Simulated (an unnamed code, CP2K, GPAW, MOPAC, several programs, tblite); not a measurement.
# SrHfN2 from cheap methods to r2SCAN, part 2 of 2

Aim: run SrHfN2 through methods of unlike cost and see what each gets, and at what price.

Several programs; a static lattice, no spin polarisation. The steps go on from the part before.

## Step 6: coarse PBE (low cutoff and mesh, the unnamed code)

Input file input.yaml:

```yaml
crystal:
  lattice:
    - [1.6705994468, 0.9645210403, 5.9037523891]
    - [-1.6705994468, 0.9645210403, 5.9037523891]
    - [0.0, -1.9290420806, 5.9037523891]
  atoms:
    - { symbol: Sr, position: [0.0, 0.0, 0.0] }
    - { symbol: Hf, position: [0.5, 0.5, 0.5] }
    - { symbol: "N", position: [0.2328027269, 0.2328027269, 0.2328027269] }
    - { symbol: "N", position: [0.7671972731, 0.7671972731, 0.7671972731] }
kpoints:
  mp_grid: { grid: [4, 4, 4] }
  band_path:
    path:
      - [0.0, 0.0, 0.0]
      - [0.5, 0.5, 0.5]
      - [0.8155392392, 0.1844607608, 0.5]
      - [0.5, -0.1844607608, 0.1844607608]
      - [0.5, 0.0, 0.0]
      - [0.3422303804, -0.3422303804, 0.0]
      - [0.6577696196, 0.0, 0.3422303804]
      - [0.5, 0.0, 0.5]
      - [0.0, 0.5, 0.5]
    npoints: 1
hamiltonian:
  xc: pbe
scf:
  occupations: { method: fermi_dirac, width: 0.02 }
  n_extra_bands: 5
output:
  forces: true
  stress: true
  eigenvalues: true
basis:
  ecutwfc: 260
```

The run is started by

```console
> dft run input.yaml --threads 2 --pin off --max-ram 2764MiB --backend cpu --events-out ev --progress --plain --runs-dir out
```

What it wrote:

```text
Warning: basis.ecutwfc = 260 eV is below the records' recommended 420 eV, and the density's cutoff is lower with it unless basis.ecutrho_ratio is high enough to keep the records' density cutoff: compare with a run at a higher cutoff
Warning: RAYON_NUM_THREADS=2 ignored (pool sized by the plan → 2); use --threads N
basis.fft_grid_basis auto: the FFT boxes are laid along the combinations [[1, 0, -1], [0, 1, -1], [0, 0, 1]] of the cell's own vectors, 3.341, 3.341 and 6.211 Å long. The dense box has 18×18×36 points. Along the cell's own vectors, as sized, it would have 36×36×36, 4.00 times as many. Of the 12 symmetry operations that the crystal satisfies within crystal.symmetry.tolerance (time reversal apart; of a slab, those that keep its plane) the dense box along the cell's own vectors carries 12, and the one as laid loses 8 of those. basis.fft_grid_basis: typed keeps the cell's own vectors: state it where this run's energies or levels are differenced outside the engine with another run's, or held beside a run that keeps those vectors.
scf.n_extra_bands = 5 over 23 filled bands (N_el = 46.0): the run solves 28 bands
Engine: dft, aarch64-unknown-linux-gnu
Pseudopotentials: kind: paw
Pseudopotential: Sr, paw, valence charge 10, recommended cutoff 420 eV (normal), Sr.paw
Pseudopotential: Hf, paw, valence charge 26, recommended cutoff 420 eV (normal), Hf.paw
Pseudopotential: N, paw, valence charge 5, recommended cutoff 420 eV (normal), N.paw
Functional definition: PBE
  parameter kappa = 0.804
  parameter beta = 0.06672455060314922
  exchange = pbe_x(kappa = kappa, mu = beta*pi^2/3)
  correlation = pbe_c(beta = beta)
Crystal: 4 atoms, lattice volume = 57.077 Å³
Basis set: ecut = 260 eV, 549 PW (Γ), FFT grids on a1−a3, a2−a3, a3, exchange–correlation on 36×36×72 points (8 copies of the dense FFT grid, shifted against one another)
Bands: 28, of which v1, the nominal top of the filled ones, is band 23 counted from 1 (22 counted from 0)
Symmetry: 12 space group operations
Space group: R-3m (ITA 166), of the structure as read, at distance tolerance 3.9e-5 Å
k-points: 13 of 64
Non-local potential: Sr, projectors of the file, l = 0: 3, l = 1: 2, l = 2: 2
Non-local potential: Hf, projectors of the file, l = 0: 3, l = 1: 2, l = 2: 2, l = 3: 3
Non-local potential: N, projectors of the file, l = 0: 2, l = 1: 2, l = 2: 1
PAW form: soft (Blöchl's): semilocal exchange-correlation on the pseudo side does not see the compensation charge
PAW one-centre angular grid: Sr, 110 points (default); XC on 64 Gauss nodes
PAW one-centre angular grid: Hf, 590 points (default); XC on 64 Gauss nodes
PAW one-centre angular grid: N, 110 points (default); XC on 64 Gauss nodes
Initial density: superposition of atomic densities (neutral atoms: chi_scale 0, normalization atom), corrected by the library's trained network
Initial wavefunctions: pseudopotential atomic-orbital guess
Functional: x = pbe(κ = 0.804, μ = 0.2195149727645171), c = pbe(β = 0.06672455060314922)
SCF iter   1: F=—  HF=-20036.885110 eV  |F-HF|=—  |Δ(HF+E_count)|=         —  Δρ=2.06e-2  dr2=1.09e-1  ethr=1.77e-3  ⟨swp⟩=7.2  Hψ=1641  notcnv=0
preconditioner: auto → Resta (q_TF=auto, 2.632 Å⁻¹)  ε∞=4.8  [insulator: Δε(μ)=0.078 eV  Ē_g=16.420 eV  σ=0.020 eV  W_gap=0.75  n_scr=22 (ndim 8)  ℏωp=31.9 eV  f_vac=0.000  D(μ)=0.83/eV (n_scr^D=2)  ε∞_Penn≈4.8]
SCF iter   2: F=—  HF=-20036.726269 eV  |F-HF|=—  |Δ(HF+E_count)|=   1.59e-1  Δρ=9.96e-3  dr2=2.41e-2  ethr=2.36e-4  ⟨swp⟩=2.0  Hψ=820  notcnv=0  defer=12
SCF iter   3: F=—  HF=-20036.720853 eV  |F-HF|=—  |Δ(HF+E_count)|=   5.42e-3  Δρ=3.33e-3  dr2=3.64e-3  ethr=5.23e-5  ⟨swp⟩=2.0  Hψ=704  notcnv=0  defer=12
SCF iter   4: F=—  HF=-20036.719818 eV  |F-HF|=—  |Δ(HF+E_count)|=   1.04e-3  Δρ=3.96e-4  dr2=9.76e-5  ethr=7.92e-6  ⟨swp⟩=2.0  Hψ=678  notcnv=0  defer=12
SCF iter   5: F=—  HF=-20036.719786 eV  |F-HF|=—  |Δ(HF+E_count)|=   3.14e-5  Δρ=1.47e-4  dr2=1.09e-5  ethr=2.12e-7  ⟨swp⟩=2.1  Hψ=641  notcnv=0  defer=12
SCF iter   6: F=—  HF=-20036.719790 eV  |F-HF|=—  |Δ(HF+E_count)|=   3.60e-6  Δρ=2.61e-5  dr2=4.06e-7  ethr=2.36e-8  ⟨swp⟩=2.0  Hψ=650  notcnv=0  defer=12
SCF iter   7: F=-20036.719790 eV  HF=-20036.719790 eV  |F-HF|=6.75e-9  |Δ(HF+E_count)|=   9.88e-8  Δρ=5.73e-6  dr2=1.66e-8  ethr=2.17e-10  ⟨swp⟩=8.6  Hψ=1468  notcnv=0
SCF 1 converged in 7 iterations: F = -20036.719790 eV  dr2 = 1.66e-8
NSCF: frozen V_eff on 9 k-points
SCF converged after 7 iterations
Free energy (F): -20036.719790 eV
Harris-Foulkes:  -20036.719790 eV  (|F-HF|=6.75e-9)
Internal energy: -20036.719754 eV  (E = F + TS)
E sigma→0 (E₀):  -20036.719772 eV
Entropy (-TS):   -0.000036 eV (-0.009 meV/atom)
Fermi energy:    14.710122 eV
--- Per-component energies (eV) ---
  E_band       = -53.031058
  E_kinetic    = 937.515133
  E_local      = -7539.051630  (includes V_loc(G=0)·N_el)
  E_nonlocal   = -930.765544
  E_hartree    = 3388.722072
  E_xc         = -598.359388
  E_vxc        = -587.343761  (∫ρ·V_xc dr)
  E_paw        = -9900.265886  (= ΣΔE_a)
  E_vpaw       = 1289.173508  (= ΣTr[D̂ρ^β])
  E_aug_tail   = 0.002456  (compensation charges beyond the density's cutoff)
  E_ewald      = -5394.516967
  E_smearing   = -0.000036  (= −TS)
  E_closure    = 0.000000  (closes the sum)
  Σ components = -20036.719790   (vs F -20036.719790, Δ=0.00e0)
--- Forces (eV/Å), atoms counted from 1 ---
  atom   1  Sr    -0.00000000    -0.00000000    -0.00000000
  atom   2  Hf     0.00000000     0.00000000     0.00000000
  atom   3  N      0.00000000     0.00000000     0.04013671
  atom   4  N     -0.00000000    -0.00000000    -0.04013671
  max |Σ_I F_I| component: 6.94e-18 eV/Å
--- Stress (GPa, compression-positive) ---
        2.358129       0.000000       0.000000
        0.000000       2.358129      -0.000000
        0.000000      -0.000000       1.846066
  P = ⅓ Tr σ = 2.1874 GPa (21.874 kbar)
--- Band table (eV; the first three rows and the last of 13) ---
[... 4 lines left out ...]
```

It took 0.9 s on 2 threads of Arm Neoverse V1, shared host; peak memory 0.28 GiB.

Gap 0.26 eV; pressure 2.2 GPa.

Further single points at scaled volumes (the reference cell, shape and fractional coordinates held; logs not shown):

```tsv
volume (Å³/atom)	energy (meV/atom, from the lowest)
13.13	80.8
13.70	18.3
14.27	0.0
14.84	7.5
15.41	33.3
15.98	64.4
```

A third-order Birch-Murnaghan fit gives V₀ = 14.33 Å³ an atom and B₀ = 181 GPa, with shape and fractional coordinates held.

## Step 7: PBE (plane waves, the unnamed code)

input.yaml, as its differences from that of step 6:

```diff
@@ -11,3 +11,3 @@
 kpoints:
-  mp_grid: { grid: [4, 4, 4] }
+  mp_grid: { grid: [8, 8, 8] }
   band_path:
@@ -27,3 +27,3 @@
 scf:
-  occupations: { method: fermi_dirac, width: 0.02 }
+  occupations: { method: fixed }
   n_extra_bands: 5
@@ -33,3 +33 @@
   eigenvalues: true
-basis:
-  ecutwfc: 260
```

The run is started by

```console
> dft run input.yaml --threads 2 --pin off --max-ram 2764MiB --backend cpu --events-out ev --progress --plain --runs-dir out
```

What it wrote, cut to the lines that bear on the results:

```text
Warning: RAYON_NUM_THREADS=2 ignored (pool sized by the plan → 2); use --threads N
[...]
scf.n_extra_bands = 5 over 23 filled bands (N_el = 46.0): the run solves 28 bands
[...]
[... 5 set-up lines as earlier in the session ...]
[...]
Crystal: 4 atoms, lattice volume = 57.077 Å³
Basis set: ecut = 420 eV, 1117 PW (Γ), FFT grids on a1−a3, a2−a3, a3, exchange–correlation on 48×48×90 points (8 copies of the dense FFT grid, shifted against one another)
Bands: 28, of which v1, the nominal top of the filled ones, is band 23 counted from 1 (22 counted from 0)
[... 1 set-up line as earlier in the session ...]
[...]
SCF iter   1: F=—  HF=-20038.943731 eV  |F-HF|=—  |Δ(HF+E_count)|=         —  Δρ=2.03e-3  dr2=7.07e-3  ethr=1.77e-3  ⟨swp⟩=5.0  Hψ=7170  notcnv=0  defer=156
[...]
SCF iter   8: F=-20038.944451 eV  HF=-20038.944451 eV  |F-HF|=7.85e-9  |Δ(HF+E_count)|=   1.08e-7  Δρ=4.45e-6  dr2=9.90e-9  ethr=2.17e-10  ⟨swp⟩=11.2  Hψ=11508  notcnv=0
[...]
NSCF: frozen V_eff on 9 k-points
SCF converged after 8 iterations
Free energy (F): -20038.944451 eV
[...]
E sigma→0 (E₀):  -20038.944451 eV
Fermi energy:    14.566017 eV
[...]
--- Forces (eV/Å), atoms counted from 1 ---
  atom   1  Sr    -0.00000000     0.00000000     0.00000000
  atom   2  Hf    -0.00000000     0.00000000    -0.00000000
  atom   3  N     -0.00000000     0.00000000     0.12546247
  atom   4  N      0.00000000    -0.00000000    -0.12546247
[...]
--- Stress (GPa, compression-positive) ---
        2.537119       0.000000       0.000000
        0.000000       2.537119      -0.000000
        0.000000      -0.000000       1.921475
  P = ⅓ Tr σ = 2.3319 GPa (23.319 kbar)
--- Band table (eV; the first three rows and the last of 65) ---
[... band rows left out ...]
[...]
```

Wall time 3.8 s (2 threads of Arm Neoverse V1, shared host); peak memory 0.38 GiB.

Gap 0.29 eV; pressure 2.3 GPa.

An earlier relaxation at this level, not shown, gives 14.46 Å³ an atom.

Further single points at scaled volumes (its own cell, shape and fractional coordinates held; logs not shown):

```tsv
volume (Å³/atom)	energy (meV/atom, from the lowest)
13.59	29.4
14.03	7.0
14.46	0.0
14.90	6.2
15.33	23.7
```

A third-order Birch-Murnaghan fit gives V₀ = 14.46 Å³ an atom and B₀ = 162 GPa, with shape and fractional coordinates held.

## Step 8: r2SCAN (plane waves, the unnamed code)

input.yaml, as its differences from that of step 7:

```diff
@@ -25,3 +25,3 @@
 hamiltonian:
-  xc: pbe
+  xc: r2scan
 scf:
```

The run is started by

```console
> dft run input.yaml --threads 2 --pin off --max-ram 2764MiB --backend cpu --events-out ev --progress --plain --runs-dir out
```

What it wrote, cut to the lines that bear on the results:

```text
Warning: RAYON_NUM_THREADS=2 ignored (pool sized by the plan → 2); use --threads N
[...]
scf.n_extra_bands = 5 over 23 filled bands (N_el = 46.0): the run solves 28 bands
[...]
[... 1 set-up line as earlier in the session ...]
Pseudopotential: Sr, paw, valence charge 10, recommended cutoff 500 eV (meta_gga), Sr.paw
Pseudopotential: Hf, paw, valence charge 26, recommended cutoff 500 eV (meta_gga), Hf.paw
Pseudopotential: N, paw, valence charge 5, recommended cutoff 500 eV (meta_gga), N.paw
Functional definition: r2SCAN
[...]
Crystal: 4 atoms, lattice volume = 57.077 Å³
Basis set: ecut = 500 eV, 1425 PW (Γ), FFT grids on a1−a3, a2−a3, a3, exchange–correlation on 100×100×192 points (64 copies of the dense FFT grid, shifted against one another)
Bands: 28, of which v1, the nominal top of the filled ones, is band 23 counted from 1 (22 counted from 0)
[... 1 set-up line as earlier in the session ...]
[...]
SCF iter   8: F=-20064.200434 eV  HF=-20064.200434 eV  |F-HF|=3.74e-8  |Δ(HF+E_count)|=   9.95e-8  Δρ=8.80e-6  dr2=5.24e-8  dr2_τ=1.10e-9  ethr=2.17e-10  ⟨swp⟩=11.2  Hψ=10432  notcnv=0
[...]
NSCF: frozen V_eff on 9 k-points
SCF converged after 8 iterations
Free energy (F): -20064.200434 eV
[...]
E sigma→0 (E₀):  -20064.200434 eV
Fermi energy:    14.400739 eV
[...]
--- Forces (eV/Å), atoms counted from 1 ---
  atom   1  Sr    -0.00000000     0.00000000     0.00000000
  atom   2  Hf    -0.00000000     0.00000000     0.00000000
  atom   3  N      0.00000000     0.00000000    -0.00007216
  atom   4  N      0.00000000    -0.00000000     0.00007216
[...]
--- Stress (GPa, compression-positive) ---
        0.000371       0.000000       0.000000
        0.000000       0.000371      -0.000000
        0.000000      -0.000000      -0.000849
  P = ⅓ Tr σ = -0.0000 GPa (-0.000 kbar)
--- Band table (eV; the first three rows and the last of 65) ---
[... band rows left out ...]
[...]
```

Run time: 9.8 s. Hardware: 2 threads of Arm Neoverse V1, shared host; peak memory 0.54 GiB.

Gap 0.63 eV; pressure 0.0 GPa.

An earlier relaxation at this level, not shown, gives 14.27 Å³ an atom.

Further single points at scaled volumes (its own cell, shape and fractional coordinates held; logs not shown):

```tsv
volume (Å³/atom)	energy (meV/atom, from the lowest)
13.41	31.2
13.84	7.4
14.27	0.0
14.70	6.7
15.13	25.3
```

A third-order Birch-Murnaghan fit gives V₀ = 14.27 Å³ an atom and B₀ = 175 GPa, with shape and fractional coordinates held.

## Step 9: GFN1-xTB (tblite): no result

Input file run.py:

```python
import json
from ase import Atoms
from ase.build import make_supercell
from ase.units import Bohr, GPa, Hartree
from tblite.interface import Calculator

atoms = Atoms(['Sr', 'Hf', 'N', 'N'],
              cell=[[1.670599, 0.964521, 5.903752], [-1.670599, 0.964521, 5.903752], [0.0, -1.929042, 5.903752]],
              scaled_positions=[[0.0, 0.0, 0.0], [0.5, 0.5, 0.5], [0.232803, 0.232803, 0.232803], [0.767197, 0.767197, 0.767197]],
              pbc=True)
cluster = make_supercell(atoms, [[3, -3, 0], [0, 3, -3], [1, 1, 1]])
calc = Calculator('GFN1-xTB', cluster.numbers, cluster.positions / Bohr, lattice=cluster.cell[:] / Bohr, periodic=cluster.pbc)
calc.set('temperature', 0.02 / Hartree)
calc.set('max-iter', 150)
res = calc.singlepoint()
levels = res.get('orbital-energies') * Hartree
nv = round(res.get('orbital-occupations').sum() / 2)
cells = len(cluster) // len(atoms)
out = {'energy_per_cell': res.get('energy') * Hartree / cells, 'homo': levels[nv - 1], 'lumo': levels[nv],
       'stress': (-res.get('virial') * Hartree / cluster.get_volume() / GPa).tolist(), 'charges': res.get('charges')[:len(atoms)].tolist(), 'electrons': 2 * nv / cells}
json.dump(out, open('results.json', 'w'))
for key, value in out.items():
    print(key, value)
```

The run is started by

```console
> python run.py
```

What it wrote:

```text
[... start of the log left out ...]
    123     -206.4147805297  -5.1369277E-01   3.8071855E-02
    124     -209.0184605396  -2.6036800E+00   2.9250933E-02
    125     -192.7002170059   1.6318244E+01   6.3792459E-02
    126     -186.6727116016   6.0275054E+00   7.2202022E-02
    127     -201.5491288366  -1.4876417E+01   4.4919184E-02
    128     -208.6404572912  -7.0913285E+00   1.8594529E-02
    129     -209.0588684581  -4.1841117E-01   1.3070184E-02
    130     -208.8453944574   2.1347400E-01   1.3734357E-02
    131     -208.8327133758   1.2681082E-02   1.2654388E-02
    132     -209.0773598677  -2.4464649E-01   9.6205244E-03
    133     -209.0802236463  -2.8637786E-03   8.7386138E-03
    134     -209.0362692133   4.3954433E-02   7.9741420E-03
    135     -208.4991940457   5.3707517E-01   1.2447853E-02
    136     -207.8036290328   6.9556501E-01   1.7250184E-02
    137     -208.6031496152  -7.9952058E-01   1.1383897E-02
    138     -208.6753309712  -7.2181356E-02   1.0701506E-02
    139     -208.6262365959   4.9094375E-02   1.1131796E-02
    140     -208.7961668504  -1.6993025E-01   9.3405209E-03
    141     -209.0008908623  -2.0472401E-01   6.2476793E-03
    142     -208.9162080953   8.4682767E-02   7.2966038E-03
    143     -208.7221280197   1.9408008E-01   9.5649658E-03
    144     -208.8420928426  -1.1996482E-01   7.8478977E-03
    145     -208.9130291855  -7.0936343E-02   6.5896276E-03
    146     -208.9852860538  -7.2256868E-02   5.0711171E-03
    147     -209.0415274864  -5.6241433E-02   3.5631552E-03
    148     -209.0758658979  -3.4338412E-02   2.3125783E-03
    149     -209.0853963694  -9.5304715E-03   1.9252851E-03
    150     -209.0872289564  -1.8325870E-03   1.6726223E-03
------------------------------------------------------------

tblite.exceptions.TBLiteRuntimeError: SCF not converged in 150 cycles
```

The run did not converge.

## Step 10: The ladder

Run the same way but not shown above: PM6, PM7, GLLB-SC.

Gap and time are those of the single point on the reference cell; the volume comes from each method's relaxation, or else from its energy curve; the modulus is at fixed shape. Times are rough (shared host). GLLB-SC's gap includes its derivative discontinuity.

```tsv
method	kind	gap (eV)	volume (Å³/atom)	B₀ (GPa)	atoms computed	CPU time
PM6	semi-empirical	–	–	–	108	–
PM7	semi-empirical	4.97	–	–	108	–
GFN2-xTB (tblite)	tight binding	0.30	–	–	108	–
PBE/DZVP	small basis	0.38	14.35	165	4	–
PBE/single-zeta	small basis	0.14	–	–	4	–
PBE/SZV	small basis	0.52	15.22	144	4	–
coarse PBE	low cutoff and mesh	0.26	14.33	181	4	1.6 s
GLLB-SC	model potential	1.72	–	–	4	–
PBE	plane waves	0.29	14.46	162	4	7.4 s
r2SCAN	plane waves	0.63	14.27	175	4	19 s
```

## Step 11: Outcome

This closing draws on all 2 parts.

| quantity | value |
| --- | --- |
| r2SCAN | gap 0.63 eV, 14.27 Å³/atom, B₀ 175 GPa |
| gap: nearest and farthest of the other methods | PBE/SZV (-0.11 eV), PM7 (+4.34 eV) |
| volume: nearest and farthest of the other methods | PBE/DZVP, coarse PBE (about 0.6 % off); PBE/SZV (+6.6 %) |
| bulk modulus: nearest and farthest of the other methods | coarse PBE (+4 %), PBE/SZV (-18 %) |

**Reading.** For the gap, of the 7 methods compared (full PBE left aside), PBE/SZV comes nearest to r2SCAN and PM7 is farthest. For the volume (full PBE left aside), PBE/DZVP, coarse PBE tie for nearest to r2SCAN; PBE/SZV is farthest. Among the 3 methods compared for the bulk modulus (full PBE left aside), coarse PBE is nearest to r2SCAN and PBE/SZV farthest. A minimal basis or a coarse cutoff and mesh shifts results by its own error, so closeness to r2SCAN can be chance. Cluster runs see only the k-points that fold onto the zone centre, so their gaps can miss the band edges. GLLB-SC is compared with its derivative discontinuity added. PM6 ended in an unphysical state and is left out of the comparison. No volume is given for PM7, GFN2-xTB (tblite), PBE/single-zeta, which can hide a larger miss. r2SCAN is a yardstick, not the truth: it usually gives gaps below the measured ones. Spin-orbit coupling is left out throughout.
